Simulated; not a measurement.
This session for a relaxation followed by a look at the electronic structure of GaSb₃, space group Fm-3m with the program through its Python package holds a mistake.

`gasb3.extxyz`
```text
4
Lattice="0.0 3.730595 3.730595 3.730595 0.0 3.730595 3.730595 3.730595 0.0" Properties=species:S:1:pos:R:3 pbc="T T T"
Ga    0.00000000    0.00000000    0.00000000
Sb    1.86529750    1.86529750    1.86529750
Sb    5.59589250    5.59589250    5.59589250
Sb    3.73059500    3.73059500    3.73059500
```

Interactive session:
```pycon
>>> import dft as az
>>> import numpy as np
>>> FUNCTIONAL = "pbesol"
>>> def count_gap(report):
...     # lowest empty less highest filled band, counting bands; zero where they overlap
...     return max(report.get("gap_by_band_count_ev") or 0.0, 0.0)
...
>>> def setup_for(crystal, spacing):
...     return (
...         crystal.calculation()
...         .functional(FUNCTIONAL)
...         .occupations(az.OccupationsMethod.FIXED)
...         .kpoints(spacing=spacing)
...     )
...
>>> system = az.Crystal.from_extxyz("gasb3.extxyz")
>>> [site.symbol for site in system.resolved().sites]
['Ga', 'Sb', 'Sb', 'Sb']
>>> relaxed = setup_for(system, 0.4).relax(cell=True, force_tolerance=0.02, max_steps=40).checkpoint(write="relax.run", compress=False).run()
DeckWarning: basis.ecutwfc = 420 eV, auto-derived from the records' recommended cutoffs: set by Ga (normal level)
RunWarning: iter 1: σ=0 fill of 29 bands saw a band overlap (occupied 11.9370 eV > unoccupied 8.1575 eV) — on an unconverged iterate often a transient of an unconverged empty band; one that stands at the close is told there (band_overlap_at_count); if the run fails to converge, the spectrum is likely genuinely [...]
RunWarning: a fill by count may have filled part of one level: at k-index 0 the highest filled band, 8.620871 eV, and the lowest empty band, 8.620871 eV, stand 5.329e-15 eV apart, within the solve's uncertainty, 6.325e-6 eV. If they are one level, whatever splits it, however little, can move the result. A smearing [...]
RunWarning: the bands overlap at the fill by count (29 filled at each k-point of a channel): the highest filled level, 12.629894 eV at k-index 7, stands 4.0090 eV over the lowest empty one, 8.620871 eV at k-index 0, so that a fill of the lowest levels lies lower and no gap is reported. A metal, or a carrier in a [...]
>>> cell = np.asarray(relaxed.lattice.cell_ang)
>>> print("relaxed edges (A):", np.linalg.norm(cell, axis=1).round(4), " volume:", round(abs(np.linalg.det(cell)), 3), "A^3")
relaxed edges (A): [5.21 5.21 5.21]  volume: 100.0 A^3
>>> for site in relaxed.lattice.sites:
...     print(" ", site.symbol, np.round(site.position_frac, 4) + 0.0)
...
  Ga [0. 0. 0.]
  Sb [0.25 0.25 0.25]
  Sb [0.75 0.75 0.75]
  Sb [0.5 0.5 0.5]
>>> final = az.Crystal.from_checkpoint("relax.run")
DeckWarning: crystal.checkpoint: the structure is that of relax.run, a `relax` run, at its step 4: its result, under pbesol at a charge of 0 e; 4 atoms read, 0 with a starting moment [...]
>>> res = setup_for(final, 0.3).stress().band_table().density_of_states(energy_step=0.05).run()
RunWarning: iter 1: σ=0 fill of 29 bands saw a band overlap (occupied 11.6515 eV > unoccupied 8.6233 eV) — on an unconverged iterate often a transient of an unconverged empty band; one that stands at the close is told there (band_overlap_at_count); if the run fails to converge, the spectrum is likely genuinely [...]
RunWarning: a fill by count may have filled part of one level: at k-index 0 the highest filled band, 8.632103 eV, and the lowest empty band, 8.632103 eV, stand 3.553e-15 eV apart, within the solve's uncertainty, 3.162e-4 eV. If they are one level, whatever splits it, however little, can move the result. A smearing [...]
RunWarning: the bands overlap at the fill by count (29 filled at each k-point of a channel): the highest filled level, 11.703016 eV at k-index 9, stands 3.0709 eV over the lowest empty one, 8.632103 eV at k-index 0, so that a fill of the lowest levels lies lower and no gap is reported. A metal, or a carrier in a [...]
>>> r = res.report
>>> r["n_kpoints"], r["n_symmetry_ops"], r["n_pw"]
(10, 48, 1917)
>>> sorted(key for key in r if key.endswith("_ev"))
['eigenvalues_ev', 'energy_sigma0_ev', 'entropy_ts_ev', 'fermi_energy_ev', 'free_energy_ev', 'gap_by_band_count_ev', 'harris_foulkes_ev', 'internal_energy_ev', 'lagrangian_ev', 'lagrangian_sigma0_ev', 'loop_eigenvalues_ev', 'loop_fermi_energy_ev', 'occupations_fermi_energy_ev', 'residual_norms_ev']
>>> dos = res.density_of_states()
>>> print(f"pressure at the relaxed cell {np.trace(r['stress_gpa']) / 3:.3f} GPa, gap by band count {count_gap(r):.3f} eV")
pressure at the relaxed cell 1.217 GPa, gap by band count 0.000 eV
>>> if count_gap(r) == 0:
...     print("states/eV at the Fermi level:", round(float(np.interp(dos.fermi_ev, dos.energies_ev, dos.spin_summed_g_bin_mean_per_ev)), 3))
...
states/eV at the Fermi level: 2.465
```

The session ran to its end, but the result can't be trusted. Why?

The fault: fixed occupations, though the bands overlap at this level of theory. Mended:

```diff
--- before
+++ after
@@
 FUNCTIONAL = "pbesol"
+SMEARING = "fermi_dirac"
+SMEARING_WIDTH = 0.05
 
@@
         .functional(FUNCTIONAL)
-        .occupations(az.OccupationsMethod.FIXED)
+        .occupations(SMEARING, width=SMEARING_WIDTH)
         .kpoints(spacing=spacing)
```

Interactive session:
```pycon
[earlier lines as before]
>>> SMEARING = "fermi_dirac"
>>> SMEARING_WIDTH = 0.05
>>> def count_gap(report):
...     # lowest empty less highest filled band, counting bands; zero where they overlap
...     return max(report.get("gap_by_band_count_ev") or 0.0, 0.0)
...
>>> def setup_for(crystal, spacing):
...     return (
...         crystal.calculation()
...         .functional(FUNCTIONAL)
...         .occupations(SMEARING, width=SMEARING_WIDTH)
...         .kpoints(spacing=spacing)
...     )
...
>>> system = az.Crystal.from_extxyz("gasb3.extxyz")
>>> [site.symbol for site in system.resolved().sites]
['Ga', 'Sb', 'Sb', 'Sb']
>>> relaxed = setup_for(system, 0.4).relax(cell=True, force_tolerance=0.02, max_steps=40).checkpoint(write="relax.run", compress=False).run()
DeckWarning: basis.ecutwfc = 420 eV, auto-derived from the records' recommended cutoffs: set by Ga (normal level)
>>> cell = np.asarray(relaxed.lattice.cell_ang)
>>> print("relaxed edges (A):", np.linalg.norm(cell, axis=1).round(4), " volume:", round(abs(np.linalg.det(cell)), 3), "A^3")
relaxed edges (A): [5.1085 5.1085 5.1085]  volume: 94.267 A^3
>>> for site in relaxed.lattice.sites:
...     print(" ", site.symbol, np.round(site.position_frac, 4) + 0.0)
...
  Ga [0. 0. 0.]
  Sb [0.25 0.25 0.25]
  Sb [0.75 0.75 0.75]
  Sb [0.5 0.5 0.5]
>>> final = az.Crystal.from_checkpoint("relax.run")
DeckWarning: crystal.checkpoint: the structure is that of relax.run, a `relax` run, at its step 4: its result, under pbesol at a charge of 0 e; 4 atoms read, 0 with a starting moment [...]
>>> res = setup_for(final, 0.3).stress().band_table().density_of_states(energy_step=0.05).run()
>>> r = res.report
>>> r["n_kpoints"], r["n_symmetry_ops"], r["n_pw"]
(16, 48, 1837)
>>> sorted(key for key in r if key.endswith("_ev"))
['eigenvalues_ev', 'energy_sigma0_ev', 'entropy_ts_ev', 'fermi_energy_ev', 'free_energy_ev', 'gap_by_band_count_ev', 'harris_foulkes_ev', 'internal_energy_ev', 'lagrangian_above_aufbau_ev', 'lagrangian_ev', 'lagrangian_sigma0_ev', 'loop_eigenvalues_ev', 'loop_fermi_energy_ev', 'occupations_fermi_energy_ev', 'residual_norms_ev']
>>> dos = res.density_of_states()
>>> print(f"pressure at the relaxed cell {np.trace(r['stress_gpa']) / 3:.3f} GPa, gap by band count {count_gap(r):.3f} eV")
pressure at the relaxed cell 1.851 GPa, gap by band count 0.000 eV
>>> if count_gap(r) == 0:
...     print("states/eV at the Fermi level:", round(float(np.interp(dos.fermi_ev, dos.energies_ev, dos.spin_summed_g_bin_mean_per_ev)), 3))
...
states/eV at the Fermi level: 1.786
```

Reading the output:
- The mesh is modest for a metal, so energies can be off by several to tens of meV an atom and pressures by half a GPa or more; differences at equal mesh fare better.
- An absolute Fermi energy rests on an arbitrary zero of the periodic potential and has no direct meaning.
- A gap by band count of zero or less means overlapping bands, a metal.
- The structure comes from a database of computed cells and needn't be a stable or known phase.
- Gaps and levels are Kohn-Sham values on a finite set of k-points, without spin-orbit coupling.
- Warnings are shown shortened and without file and line.
- Where the second run takes another functional or mesh than the relaxation, its pressure isn't zero; pressure is positive in compression.
- The computed bands are complete only to about 3.2 eV above the Fermi level; beyond that the density of states is undercounted.
- It ran for 11 s on 1 thread of Intel(R) Xeon(R) Platinum 8488C (Sapphire Rapids) (shared host), peak memory 0.49 GiB.

(Lines on the test bed's own set-up are left out of the output.)
